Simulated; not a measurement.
# LaP5 (P2_1/m): from the first guess to the electronic structure, part 3 of 4

Task: find the zero-pressure cell of LaP5 (P2_1/m) and describe its electrons.

DFT r²SCAN, scalar-relativistic, plane waves, PAW (the target; the first runs use scalar-relativistic PBE). Earlier steps stand in the parts before.

## (6) Stepping to 22.015 Å³/atom, shape and atoms relaxed

Input file input.yaml:

```yaml
crystal:
  lattice:
    - [5.1114911683, 0.0, 0.1700317496]
    - [0.0, 9.604298466, 0.0]
    - [-1.3560593591, 0.0, 5.3361680927]
  atoms:
    - { symbol: La, position: [0.4872403081, 0.25, 0.1451114272] }
    - { symbol: La, position: [0.5127596919, 0.75, 0.8548885728] }
    - { symbol: P, position: [0.1952843095, 0.25, 0.5885339083] }
    - { symbol: P, position: [0.8047156905, 0.75, 0.4114660917] }
    - { symbol: P, position: [0.8010565739, 0.0316686559, 0.898603269] }
    - { symbol: P, position: [0.1989434261, 0.5316686559, 0.101396731] }
    - { symbol: P, position: [0.1989434261, 0.9683313441, 0.101396731] }
    - { symbol: P, position: [0.8010565739, 0.4683313441, 0.898603269] }
    - { symbol: P, position: [0.8862053014, 0.088685908, 0.5485225687] }
    - { symbol: P, position: [0.1137946986, 0.588685908, 0.4514774313] }
    - { symbol: P, position: [0.1137946986, 0.911314092, 0.4514774313] }
    - { symbol: P, position: [0.8862053014, 0.411314092, 0.5485225687] }
basis:
  ecutwfc: 500
  ecutrho_ratio: 4
kpoints:
  mp_grid: { grid: [6, 4, 6] }
hamiltonian:
  xc: r2scan
scf:
  occupations: { method: gaussian, width: 0.05 }
output:
  forces: true
  stress: true
  eigenvalues: true
relax:
  f_tol: 0.04
  max_steps: 40
  cell: { stress_tol: 0.4, fix: [volume] }
```

The run is started by

```sh
$ dft run input.yaml --threads 4 --pin off --max-ram 8192MiB --backend cpu --events-out ev --progress --plain --runs-dir out
```

Log:

```text
Warning: RAYON_NUM_THREADS=4 ignored (pool sized by the plan → 4); use --threads N
Engine: dft, aarch64-unknown-linux-gnu
Pseudopotentials: kind: paw
Pseudopotential: La, paw, valence charge 11, recommended cutoff 500 eV (meta_gga), La.paw
Pseudopotential: P, paw, valence charge 5, recommended cutoff 500 eV (meta_gga), P.paw
Functional definition: r2SCAN
  parameter k0 = 0.174
  parameter k1 = 0.065
  parameter a1 = 4.9479
  exchange = r2scan_x(k0 = k0, k1 = k1, a1 = a1)
  correlation = r2scan_c
Crystal: 12 atoms, lattice volume = 264.179 Å³
Basis set: ecut = 500 eV, 6693 PW (Γ), exchange–correlation on 160×288×180 points (64 copies of the dense FFT grid, shifted against one another)
Bands: 48, of which v1, the nominal top of the filled ones, is band 36 counted from 1 (35 counted from 0)
Symmetry: 4 space group operations
Space group: P21/m (ITA 11), of the structure as read, at distance tolerance 6.4e-5 Å
k-points: 60 of 144
Non-local potential: La, projectors of the file, l = 0: 3, l = 1: 2, l = 2: 2, l = 3: 3
Non-local potential: P, projectors of the file, l = 0: 2, l = 1: 2, l = 2: 2
PAW form: soft (Blöchl's): semilocal exchange-correlation on the pseudo side does not see the compensation charge
PAW frozen core: La, regenerated for the run's functional (the file was generated under x = pbe(κ = 0.804, μ = 0.2195149727645171), c = pbe(β = 0.06672455060314922))
PAW frozen core: P, regenerated for the run's functional (the file was generated under x = pbe(κ = 0.804, μ = 0.2195149727645171), c = pbe(β = 0.06672455060314922))
PAW one-centre angular grid: La, 974 points (default); XC on 160 Gauss nodes
PAW one-centre angular grid: P, 302 points (default); XC on 160 Gauss nodes
Initial density: superposition of atomic densities (neutral atoms: chi_scale 0, normalization atom), corrected by the library's trained network
Initial wavefunctions: pseudopotential atomic-orbital guess
Functional: x = r2scan, c = r2scan; τ floored in thin density (d = 2e-4 eV/Å³)
SCF iter   1: F=—  HF=-20129.086144 eV  |F-HF|=—  |Δ(HF+E_count)|=         —  Δρ=6.75e-3  dr2=1.25e-1  dr2_τ=9.82e-2  ethr=1.77e-3  ⟨swp⟩=11.8  Hψ=19504  notcnv=0  defer=10
preconditioner: auto → Resta (q_TF=auto, 2.197 Å⁻¹)  ε∞=4.4  [insulator: Δε(μ)=0.131 eV  Ē_g=10.260 eV  σ=0.050 eV  W_gap=0.94  n_scr=42 (ndim 8)  ℏωp=18.8 eV  f_vac=0.000  D(μ)=0.06/eV (n_scr^D=0)  ε∞_Penn≈4.4]
SCF iter   2: F=—  HF=-20129.269701 eV  |F-HF|=—  |Δ(HF+E_count)|=   1.84e-1  Δρ=3.60e-3  dr2=2.70e-2  dr2_τ=1.34e-3  ethr=1.74e-4  ⟨swp⟩=4.4  Hψ=6358  notcnv=0  defer=431
SCF iter   3: F=—  HF=-20129.273292 eV  |F-HF|=—  |Δ(HF+E_count)|=   3.59e-3  Δρ=8.58e-4  dr2=1.64e-3  dr2_τ=7.42e-5  ethr=3.76e-5  ⟨swp⟩=4.3  Hψ=5279  notcnv=0  defer=431
SCF iter   4: F=—  HF=-20129.273797 eV  |F-HF|=—  |Δ(HF+E_count)|=   5.06e-4  Δρ=2.49e-4  dr2=1.91e-4  dr2_τ=1.79e-5  ethr=2.28e-6  ⟨swp⟩=3.8  Hψ=5965  notcnv=0  defer=431
SCF iter   5: F=—  HF=-20129.273843 eV  |F-HF|=—  |Δ(HF+E_count)|=   4.52e-5  Δρ=4.93e-5  dr2=7.04e-6  dr2_τ=2.78e-7  ethr=2.65e-7  ⟨swp⟩=2.0  Hψ=4492  notcnv=0  defer=431
SCF iter   6: F=—  HF=-20129.273837 eV  |F-HF|=—  |Δ(HF+E_count)|=   5.80e-6  Δρ=9.34e-6  dr2=2.72e-7  dr2_τ=8.13e-9  ethr=9.78e-9  ⟨swp⟩=2.1  Hψ=5175  notcnv=0  defer=431
SCF iter   7: F=-20129.273837 eV  HF=-20129.273837 eV  |F-HF|=1.64e-9  |Δ(HF+E_count)|=   1.34e-7  Δρ=1.62e-6  dr2=1.18e-8  dr2_τ=5.27e-10  ethr=1.39e-10  ⟨swp⟩=20.8  Hψ=21713  notcnv=0
SCF 1 converged in 7 iterations: F = -20129.273837 eV  dr2 = 1.18e-8
relax step   1: F+E_penalty+E_count = -20129.27383687 eV  Δ(F+E_penalty+E_count) = +0.000e0 eV  max|allowed force component| = 2.932e-1 eV/Å  Δτ_max = 0.0000 Å  P = +1.835 GPa  Ω = 264.179 Å³  fix = [volume]  reactions: volume +1.835 GPa  (7 SCF iters, dr2 threshold 1.00e-7 eV, accepted)
Basis set: ecut = 500 eV, 6683 PW (Γ), exchange–correlation on 160×288×180 points (64 copies of the dense FFT grid, shifted against one another)
Initial density: handed on by an earlier stage of this run
Initial wavefunctions: those handed on with the density
iter 1 solved again at ethr=9.24e-6 eV; its pass at ethr=3.10e-3 eV (dr2=6.65e-3 eV) is discarded
SCF iter   1: F=—  HF=-20129.289528 eV  |F-HF|=—  |Δ(HF+E_count)|=         —  Δρ=1.67e-3  dr2=6.99e-3  dr2_τ=6.77e-3  ethr=9.24e-6  ⟨swp⟩=2.9  Hψ=20423  notcnv=0
preconditioner: auto → Resta (q_TF=auto, 2.197 Å⁻¹)  ε∞=4.5  [insulator: Δε(μ)=0.112 eV  Ē_g=10.069 eV  σ=0.050 eV  W_gap=0.89  n_scr=42 (ndim 8)  ℏωp=18.8 eV  f_vac=0.000  D(μ)=0.09/eV (n_scr^D=0)  ε∞_Penn≈4.5]
SCF iter   2: F=—  HF=-20129.304763 eV  |F-HF|=—  |Δ(HF+E_count)|=   1.52e-2  Δρ=9.65e-4  dr2=1.86e-3  dr2_τ=3.73e-5  ethr=9.24e-6  ⟨swp⟩=2.6  Hψ=5811  notcnv=0
SCF iter   3: F=—  HF=-20129.305099 eV  |F-HF|=—  |Δ(HF+E_count)|=   3.36e-4  Δρ=1.53e-4  dr2=5.42e-5  dr2_τ=3.64e-6  ethr=2.58e-6  ⟨swp⟩=2.2  Hψ=4446  notcnv=0
SCF iter   4: F=—  HF=-20129.305153 eV  |F-HF|=—  |Δ(HF+E_count)|=   5.34e-5  Δρ=3.88e-5  dr2=4.17e-6  dr2_τ=1.18e-7  ethr=7.53e-8  ⟨swp⟩=2.0  Hψ=5024  notcnv=0
SCF iter   5: F=-20129.305156 eV  HF=-20129.305156 eV  |F-HF|=7.98e-8  |Δ(HF+E_count)|=   3.54e-6  Δρ=8.94e-6  dr2=2.25e-7  dr2_τ=7.43e-9  ethr=1.67e-9  ⟨swp⟩=14.1  Hψ=18037  notcnv=0
SCF 2 converged in 5 iterations: F = -20129.305156 eV  dr2 = 2.25e-7
relax step   2: F+E_penalty+E_count = -20129.30515614 eV  Δ(F+E_penalty+E_count) = -3.132e-2 eV  max|allowed force component| = 1.358e-1 eV/Å  Δτ_max = 0.0244 Å  P = +1.063 GPa  Ω = 264.179 Å³  energy of the carried Pulay correction = +1.120e-17 eV  fix = [volume]  reactions: volume +1.063 GPa  (5 SCF iters, dr2 threshold 1.20e-6 eV, accepted)
iter 1 solved again at ethr=4.42e-5 eV; its pass at ethr=3.10e-3 eV (dr2=3.18e-2 eV) is discarded
SCF iter   1: F=—  HF=-20129.247752 eV  |F-HF|=—  |Δ(HF+E_count)|=         —  Δρ=3.81e-3  dr2=3.23e-2  dr2_τ=3.38e-2  ethr=4.42e-5  ⟨swp⟩=2.5  Hψ=20994  notcnv=0  defer=1
preconditioner: auto → Resta (q_TF=auto, 2.197 Å⁻¹)  ε∞=4.5  [insulator: Δε(μ)=0.114 eV  Ē_g=10.056 eV  σ=0.050 eV  W_gap=0.89  n_scr=42 (ndim 8)  ℏωp=18.8 eV  f_vac=0.000  D(μ)=0.09/eV (n_scr^D=0)  ε∞_Penn≈4.5]
SCF iter   2: F=—  HF=-20129.310738 eV  |F-HF|=—  |Δ(HF+E_count)|=   6.30e-2  Δρ=2.19e-3  dr2=9.32e-3  dr2_τ=2.06e-4  ethr=4.42e-5  ⟨swp⟩=2.4  Hψ=5812  notcnv=0
SCF iter   3: F=—  HF=-20129.311247 eV  |F-HF|=—  |Δ(HF+E_count)|=   5.09e-4  Δρ=2.79e-4  dr2=2.26e-4  dr2_τ=1.65e-5  ethr=1.29e-5  ⟨swp⟩=2.9  Hψ=5136  notcnv=0
SCF iter   4: F=—  HF=-20129.311456 eV  |F-HF|=—  |Δ(HF+E_count)|=   2.09e-4  Δρ=8.50e-5  dr2=2.29e-5  dr2_τ=6.32e-7  ethr=3.14e-7  ⟨swp⟩=2.0  Hψ=5039  notcnv=0
SCF iter   5: F=—  HF=-20129.311472 eV  |F-HF|=—  |Δ(HF+E_count)|=   1.65e-5  Δρ=2.28e-5  dr2=1.85e-6  dr2_τ=1.07e-7  ethr=3.19e-8  ⟨swp⟩=2.0  Hψ=4919  notcnv=0
SCF iter   6: F=-20129.311473 eV  HF=-20129.311473 eV  |F-HF|=2.74e-8  |Δ(HF+E_count)|=   4.32e-7  Δρ=6.03e-6  dr2=1.47e-7  dr2_τ=8.44e-9  ethr=1.60e-9  ⟨swp⟩=15.1  Hψ=18058  notcnv=0
SCF 3 converged in 6 iterations: F = -20129.311473 eV  dr2 = 1.47e-7
relax step   3: F+E_penalty+E_count = -20129.31147290 eV  Δ(F+E_penalty+E_count) = -6.317e-3 eV  max|allowed force component| = 1.547e-1 eV/Å  Δτ_max = 0.0538 Å  P = +0.150 GPa  Ω = 264.179 Å³  energy of the carried Pulay correction = +2.240e-17 eV  fix = [volume]  reactions: volume +0.150 GPa  (6 SCF iters, dr2 threshold 1.15e-6 eV, accepted)
Basis set: ecut = 500 eV, 6691 PW (Γ), exchange–correlation on 160×288×180 points (64 copies of the dense FFT grid, shifted against one another)
iter 1 solved again at ethr=5.92e-6 eV; its pass at ethr=3.10e-3 eV (dr2=4.26e-3 eV) is discarded
SCF iter   1: F=—  HF=-20129.304497 eV  |F-HF|=—  |Δ(HF+E_count)|=         —  Δρ=1.30e-3  dr2=3.81e-3  dr2_τ=4.81e-3  ethr=5.92e-6  ⟨swp⟩=3.6  Hψ=19385  notcnv=0
preconditioner: auto → Resta (q_TF=auto, 2.197 Å⁻¹)  ε∞=4.5  [insulator: Δε(μ)=0.079 eV  Ē_g=10.069 eV  σ=0.050 eV  W_gap=0.73  n_scr=42 (ndim 8)  ℏωp=18.8 eV  f_vac=0.000  D(μ)=0.20/eV (n_scr^D=0)  ε∞_Penn≈4.5]
SCF iter   2: F=—  HF=-20129.317396 eV  |F-HF|=—  |Δ(HF+E_count)|=   1.29e-2  Δρ=7.11e-4  dr2=1.02e-3  dr2_τ=2.79e-5  ethr=5.29e-6  ⟨swp⟩=2.0  Hψ=5251  notcnv=0
SCF iter   3: F=—  HF=-20129.317355 eV  |F-HF|=—  |Δ(HF+E_count)|=   4.10e-5  Δρ=9.83e-5  dr2=2.35e-5  dr2_τ=2.22e-6  ethr=1.42e-6  ⟨swp⟩=2.9  Hψ=5031  notcnv=0
SCF iter   4: F=—  HF=-20129.317384 eV  |F-HF|=—  |Δ(HF+E_count)|=   2.88e-5  Δρ=3.42e-5  dr2=2.82e-6  dr2_τ=1.66e-7  ethr=3.26e-8  ⟨swp⟩=2.2  Hψ=5057  notcnv=0
SCF iter   5: F=-20129.317386 eV  HF=-20129.317387 eV  |F-HF|=2.14e-8  |Δ(HF+E_count)|=   2.64e-6  Δρ=9.28e-6  dr2=3.03e-7  dr2_τ=1.89e-8  ethr=1.67e-9  ⟨swp⟩=15.1  Hψ=17695  notcnv=0
SCF 4 converged in 5 iterations: F = -20129.317386 eV  dr2 = 3.03e-7
relax step   4: F+E_penalty+E_count = -20129.31738650 eV  Δ(F+E_penalty+E_count) = -5.914e-3 eV  max|allowed force component| = 5.764e-2 eV/Å  Δτ_max = 0.0227 Å  P = +0.042 GPa  Ω = 264.179 Å³  energy of the carried Pulay correction = +2.240e-17 eV  fix = [volume]  reactions: volume +0.042 GPa  (5 SCF iters, dr2 threshold 1.20e-6 eV, accepted)
Basis set: ecut = 500 eV, 6687 PW (Γ), exchange–correlation on 160×288×180 points (64 copies of the dense FFT grid, shifted against one another)
iter 1 solved again at ethr=1.74e-6 eV; its pass at ethr=3.10e-3 eV (dr2=1.25e-3 eV) is discarded
SCF iter   1: F=—  HF=-20129.314253 eV  |F-HF|=—  |Δ(HF+E_count)|=         —  Δρ=6.56e-4  dr2=1.13e-3  dr2_τ=1.61e-3  ethr=1.74e-6  ⟨swp⟩=3.6  Hψ=19086  notcnv=0
preconditioner: auto → Resta (q_TF=auto, 2.197 Å⁻¹)  ε∞=4.5  [insulator: Δε(μ)=0.101 eV  Ē_g=10.073 eV  σ=0.050 eV  W_gap=0.85  n_scr=42 (ndim 8)  ℏωp=18.8 eV  f_vac=0.000  D(μ)=0.12/eV (n_scr^D=0)  ε∞_Penn≈4.5]
SCF iter   2: F=—  HF=-20129.319005 eV  |F-HF|=—  |Δ(HF+E_count)|=   4.75e-3  Δρ=3.41e-4  dr2=2.62e-4  dr2_τ=7.80e-6  ethr=1.57e-6  ⟨swp⟩=2.0  Hψ=5092  notcnv=0
SCF iter   3: F=—  HF=-20129.318975 eV  |F-HF|=—  |Δ(HF+E_count)|=   3.00e-5  Δρ=5.48e-5  dr2=8.31e-6  dr2_τ=5.21e-7  ethr=3.64e-7  ⟨swp⟩=2.0  Hψ=5015  notcnv=0
SCF iter   4: F=—  HF=-20129.318973 eV  |F-HF|=—  |Δ(HF+E_count)|=   1.52e-6  Δρ=1.39e-5  dr2=6.69e-7  dr2_τ=4.18e-8  ethr=1.15e-8  ⟨swp⟩=2.0  Hψ=5186  notcnv=0
SCF iter   5: F=-20129.318974 eV  HF=-20129.318974 eV  |F-HF|=6.66e-9  |Δ(HF+E_count)|=   2.68e-7  Δρ=4.96e-6  dr2=1.01e-7  dr2_τ=4.83e-9  ethr=2.88e-10  ⟨swp⟩=13.2  Hψ=17127  notcnv=0
SCF 5 converged in 5 iterations: F = -20129.318974 eV  dr2 = 1.01e-7
relax step   5: F+E_penalty+E_count = -20129.31897369 eV  Δ(F+E_penalty+E_count) = -1.587e-3 eV  max|allowed force component| = 8.445e-3 eV/Å  Δτ_max = 0.0145 Å  P = +0.189 GPa  Ω = 264.179 Å³  fix = [volume]  reactions: volume +0.189 GPa  (5 SCF iters, dr2 threshold 2.08e-7 eV, accepted)
Initial wavefunctions: pseudopotential atomic-orbital guess (no wavefunctions were taken with the density)
iter 1 solved again at ethr=8.04e-7 eV; its pass at ethr=3.10e-3 eV (dr2=5.79e-4 eV) is discarded
SCF iter   1: F=—  HF=-20129.318974 eV  |F-HF|=—  |Δ(HF+E_count)|=         —  Δρ=2.20e-5  dr2=2.39e-7  dr2_τ=4.35e-7  ethr=8.04e-7  ⟨swp⟩=4.7  Hψ=28091  notcnv=0
eigensolver tolerance schedule: the retry pair's looser diagonalisation over-reported the residual by 2421.17 of it (diagonalisation noise at 1.69 of the residual, at the tolerance the schedule requests for it); recorded, not acted on — ethr = c·dr2/N_el stays at c = 1.0e-1
preconditioner: auto → Resta (q_TF=auto, 2.197 Å⁻¹)  ε∞=4.5  [insulator: Δε(μ)=0.098 eV  Ē_g=10.071 eV  σ=0.050 eV  W_gap=0.83  n_scr=42 (ndim 8)  ℏωp=18.8 eV  f_vac=0.000  D(μ)=0.13/eV (n_scr^D=0)  ε∞_Penn≈4.5]
SCF iter   2: F=—  HF=-20129.319015 eV  |F-HF|=—  |Δ(HF+E_count)|=   4.04e-5  Δρ=1.16e-5  dr2=6.39e-8  dr2_τ=5.66e-8  ethr=3.32e-10  ⟨swp⟩=3.6  Hψ=7284  notcnv=0
SCF iter   3: F=-20129.319015 eV  HF=-20129.319015 eV  |F-HF|=3.19e-9  |Δ(HF+E_count)|=   3.52e-7  Δρ=1.37e-6  dr2=4.22e-9  dr2_τ=6.36e-10  ethr=1.07e-11  ⟨swp⟩=13.1  Hψ=18689  notcnv=0
SCF 6 converged in 3 iterations: F = -20129.319015 eV  dr2 = 4.22e-9
relax step   6: F+E_penalty+E_count = -20129.31901515 eV  Δ(F+E_penalty+E_count) = -4.147e-5 eV  max|allowed force component| = 8.414e-3 eV/Å  Δτ_max = 0.0000 Å  P = +0.189 GPa  Ω = 264.179 Å³  fix = [volume]  reactions: volume +0.189 GPa  stress off target by 3.35e-2 GPa on what of the cell is left free  SCF on the basis re-selected at this cell (its energy is not comparable with the rows above)  (3 SCF iters)
basis re-selected at this cell: Δ(F+E_penalty+E_count) = -4.147e-5 eV, ΔP = -0.000 GPa vs the last step (what re-selecting the basis moved, of the pressure what is left beyond the Pulay correction that the steps carried, after the strain that the cell walked since its last selection, with what the two solves' SCF thresholds leave and, on support functions, any second-order correction that the steps lacked; it is no measure of the basis error at this ecutwfc). This SCF's stress stands 3.35e-2 GPa from its target on what of the cell is left free (relax.cell.stress_tol is 4.00e-1 GPa) and its largest allowed force component is 8.41e-3 eV/Å (relax.f_tol is 4.00e-2 eV/Å): within both
SCF converged after 3 iterations
Free energy (F): -20129.319015 eV
Harris-Foulkes:  -20129.319015 eV  (|F-HF|=3.19e-9)
Internal energy: -20129.318848 eV  (E = F + TS)
E sigma→0 (E₀):  -20129.318932 eV
Entropy (-TS):   -0.000167 eV (-0.014 meV/atom)
Fermi energy:    8.361845 eV
--- Per-component energies (eV) ---
  E_band       = -88.126289
  E_kinetic    = 1087.267373
  E_local      = -1362.212581  (includes V_loc(G=0)·N_el)
  E_nonlocal   = 521.336798
  E_hartree    = 399.837227
  E_xc         = -850.726327
  E_vxc        = -974.855949  (∫ρ·V_xc dr)
  E_paw        = -16633.779408  (= ΣΔE_a)
  E_vpaw       = -205.102343  (= ΣTr[D̂ρ^β])
  E_aug_tail   = 0.000005  (compensation charges beyond the density's cutoff)
  E_vtau       = 45.766424  (kinetic-family band-sum trace: ∫τ·v_τ [+ j·A + Jᵃ·Aᵃ] dr)
  E_ewald      = -3290.270538
  E_core_change = -0.771397  (= ΣΔE_core)
  E_smearing   = -0.000167  (= −TS)
  E_closure    = 0.000000  (closes the sum)
  Σ components = -20129.319015   (vs F -20129.319015, Δ=0.00e0)
--- Forces (eV/Å), atoms counted from 1 ---
  atom   1  La     0.00516430     0.00000000    -0.00044079
  atom   2  La    -0.00516430    -0.00000000     0.00044079
  atom   3  P      0.00047085    -0.00000000    -0.00074442
  atom   4  P     -0.00047085     0.00000000     0.00074442
  atom   5  P     -0.00105359     0.00841434    -0.00600718
  atom   6  P      0.00105359     0.00841434     0.00600718
  atom   7  P      0.00105359    -0.00841434     0.00600718
  atom   8  P     -0.00105359    -0.00841434    -0.00600718
  atom   9  P      0.00620771     0.00425479     0.00387073
  atom  10  P     -0.00620771     0.00425479    -0.00387073
  atom  11  P     -0.00620771    -0.00425479    -0.00387073
  atom  12  P      0.00620771    -0.00425479     0.00387073
  max |Σ_I F_I| component: 8.67e-19 eV/Å
--- Stress (GPa, compression-positive) ---
        0.219648       0.000000      -0.007537
        0.000000       0.155231      -0.000000
       -0.007537      -0.000000       0.191321
  P = ⅓ Tr σ = 0.1887 GPa (1.887 kbar)
--- Band table (eV; the first three rows and the last of 60) ---
  k-point 0: bands = ["-25.5123", "-25.5102", "-8.9930", "-8.9349", "-8.9342", "-8.8093", "-8.7995", "-8.7990", "-7.1874", "-6.1914", "-5.2624", "-3.7668", "-3.2009", "-2.7421", "-2.1050", "-0.8632", "0.6939", "1.6098", "2.3502", "2.8087", "3.0193", "3.0295", "3.0440", "3.5981", "4.3508", "4.6288", "4.8578", "4.9293", "5.0420", "5.7943", "6.0095", "6.4925", "6.5087", "6.6618", "7.1075", "7.1720", "8.6121", "9.6367", "9.8693", "9.9192", "9.9957", "10.3656", "10.4974", "10.5251", "10.6208", "10.6669", "10.7484", "10.7582"]
  k-point 1: bands = ["-25.5121", "-25.5100", "-8.9791", "-8.9656", "-8.9515", "-8.8260", "-8.8078", "-8.8007", "-7.0608", "-6.1143", "-5.2763", "-3.9066", "-3.8589", "-2.0919", "-2.0291", "-0.7359", "0.5150", "1.2239", "2.5031", "2.7526", "3.0807", "3.1552", "3.3361", "3.9680", "4.0764", "4.7965", "4.8157", "4.8935", "5.0604", "5.8761", "6.1241", "6.3707", "6.4206", "6.6608", "7.1141", "7.3191", "8.8336", "9.4115", "9.5710", "9.9659", "10.0507", "10.3892", "10.4713", "10.5764", "10.6061", "10.6090", "10.6835", "10.7858"]
  k-point 2: bands = ["-25.5117", "-25.5097", "-9.0284", "-8.9964", "-8.9494", "-8.8408", "-8.8201", "-8.8056", "-6.7668", "-5.8915", "-5.4135", "-4.5948", "-4.0726", "-1.9174", "-1.3372", "-0.4248", "0.0427", "0.5992", "2.6004", "2.7033", "3.3169", "3.7149", "3.7687", "3.9559", "4.4640", "4.5997", "4.8653", "5.0063", "5.0775", "5.8035", "6.0084", "6.3104", "6.4440", "6.8973", "7.2278", "7.3307", "8.7532", "9.0817", "9.4192", "9.9381", "10.1580", "10.1748", "10.4110", "10.4855", "10.5540", "10.6019", "10.6328", "10.7406"]
  k-point 59: bands = ["-25.5091", "-25.5091", "-8.9723", "-8.9723", "-8.9002", "-8.9002", "-8.8282", "-8.8282", "-6.3531", "-6.3531", "-5.1129", "-5.1129", "-3.1646", "-3.1646", "-0.9492", "-0.9492", "-0.0697", "-0.0697", "3.0291", "3.0291", "3.0768", "3.0768", "3.7870", "3.7870", "4.6023", "4.6023", "5.4413", "5.4413", "5.7758", "5.7758", "6.2638", "6.2638", "6.7821", "6.7821", "7.6560", "7.6560", "10.0758", "10.0758", "10.2579", "10.2579", "10.4280", "10.4280", "10.5476", "10.5476", "10.6333", "10.6333", "10.6985", "10.6985"]
--- Relaxed structure (5 steps of the walk, 5 accepted, 1 SCFs on fresh bases) ---
  F+E_penalty+E_count = -20129.31901515 eV   max|allowed force component| = 8.414e-3 eV/Å   (the final SCF, on the basis selected at the relaxed cell)
  cell:  # Å, volume = 264.1792 Å³
    - [5.040304239251242, -3.7066058085343076e-19, 0.0876892650093055]
    - [6.630319186591589e-33, 9.699912780085125, -2.0936883002568995e-17]
    - [-1.4245504812989946, -1.1632575500897774e-17, 5.378702082262433]
  atoms:
    - { symbol: La, position: [0.4729236134431649, 0.25000000000000006, 0.1361874836134267] }
    - { symbol: La, position: [0.5270763865568351, 0.7500000000000002, 0.8638125163865734] }
    - { symbol: P, position: [0.2001481070640313, 0.25000000000000006, 0.5788105176306215] }
    - { symbol: P, position: [0.7998518929359686, 0.7500000000000002, 0.4211894823693783] }
    - { symbol: P, position: [0.7977022825853372, 0.036223657674264324, 0.8946683088382663] }
    - { symbol: P, position: [0.20229771741466265, 0.5362236576742643, 0.10533169116173352] }
    - { symbol: P, position: [0.20229771741466268, 0.9637763423257358, 0.10533169116173353] }
    - { symbol: P, position: [0.7977022825853372, 0.46377634232573584, 0.8946683088382663] }
    - { symbol: P, position: [0.8826862629721707, 0.08891088546810486, 0.5435227825735336] }
    - { symbol: P, position: [0.11731373702782924, 0.5889108854681049, 0.4564772174264663] }
    - { symbol: P, position: [0.11731373702782924, 0.9110891145318952, 0.4564772174264663] }
    - { symbol: P, position: [0.8826862629721707, 0.4110891145318953, 0.5435227825735336] }
```

Wall time 3.3 min (4 threads of Arm Neoverse V2, shared host); peak memory 1.7 GiB.

Relaxation path:

```
step  energy from step 1 (meV/atom)  largest force component (eV/Å)  pressure (GPa)  volume (Å³/atom)
   1                            0.0                           0.293            1.83            22.015
   2                           -2.6                           0.136            1.06            22.015
   3                           -3.1                           0.155            0.15            22.015
   4                           -3.6                           0.058            0.04            22.015
   5                           -3.8                           0.008            0.19            22.015
   6                           -3.8                           0.008            0.19            22.015
```

Step 1 is the start. Step 6 repeats the geometry before it on a plane-wave basis chosen anew for the final cell, which leaves the energy as it was.

In short: volume 22.015 Å³/atom, pressure 0.19 GPa, mesh gap 0.10 eV.

(Continued in part 4 of 4.)
